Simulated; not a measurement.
# Ni in [Ar] 3d8 4s2: an all-electron calculation

Wanted: eigenvalues, radial structure and energy terms of neutral nickel.

Program: a radial shooting solver on a logarithmic mesh, Libxc functionals. Level of theory: Dirac Kohn-Sham, PBE, spin-unpolarised, spherical densities, finite nucleus; open shells fill j = l - 1/2 first. These are calculated values, not measurements, unless marked.

### Step 1. The atom as given

- element: nickel (Z = 28)
- charge: 0
- electrons: 28
- configuration: [Ar] 3d8 4s2
- nuclear rms radius: 3.7757 fm

### Step 2. Self-consistent calculation

Settings of this run:

```text
Z 28
configuration [Ar] 3d8 4s2 4p0 5s0 4d0 4f0
relativity Dirac
functional pbe,pbe
spin unpolarised
j_filling energy
nucleus finite rms 3.7757 fm
c 137.035999084
```

Command:

```sh
python run_ks.py task.json out
```

This one command runs every case of the session in turn.

What does the calculation give?

**Answer**, as computed:

| quantity | value |
| --- | --- |
| total energy | -1520.58007 hartree |
| exchange-correlation share of it | 4.16 % |
| −T/E | 1.0162 |
| highest occupied level | 4s1/2, -5.641 eV |
| most extended occupied level | 4s1/2, <r> = 2.81 bohr |
| radius at density 0.001 e/bohr³ | 4.31 bohr |
| maxima of the radial density | 3 |
| ionisation energy, NIST | 7.640 (exp.) eV |

**Reading.** The radial density shows 3 maxima for 4 occupied principal shells; where shells overlap, one shows as a shoulder or not at all. −T/E is 1.016: with relativity the kinetic term as defined here no longer equals −E. Minus the highest eigenvalue, 5.641 eV, is 74 % of the tabulated ionisation energy (7.640 eV); the potential of a semilocal functional falls off too fast, so its top eigenvalue is too shallow. Spin polarisation and multiplet splitting are left out.

**Sources of the measured values.**

From NIST: ionisation energy of Ni 7.63988 eV.

Cost: the run behind this took 0.13 s of wall time on one thread (processor not recorded).
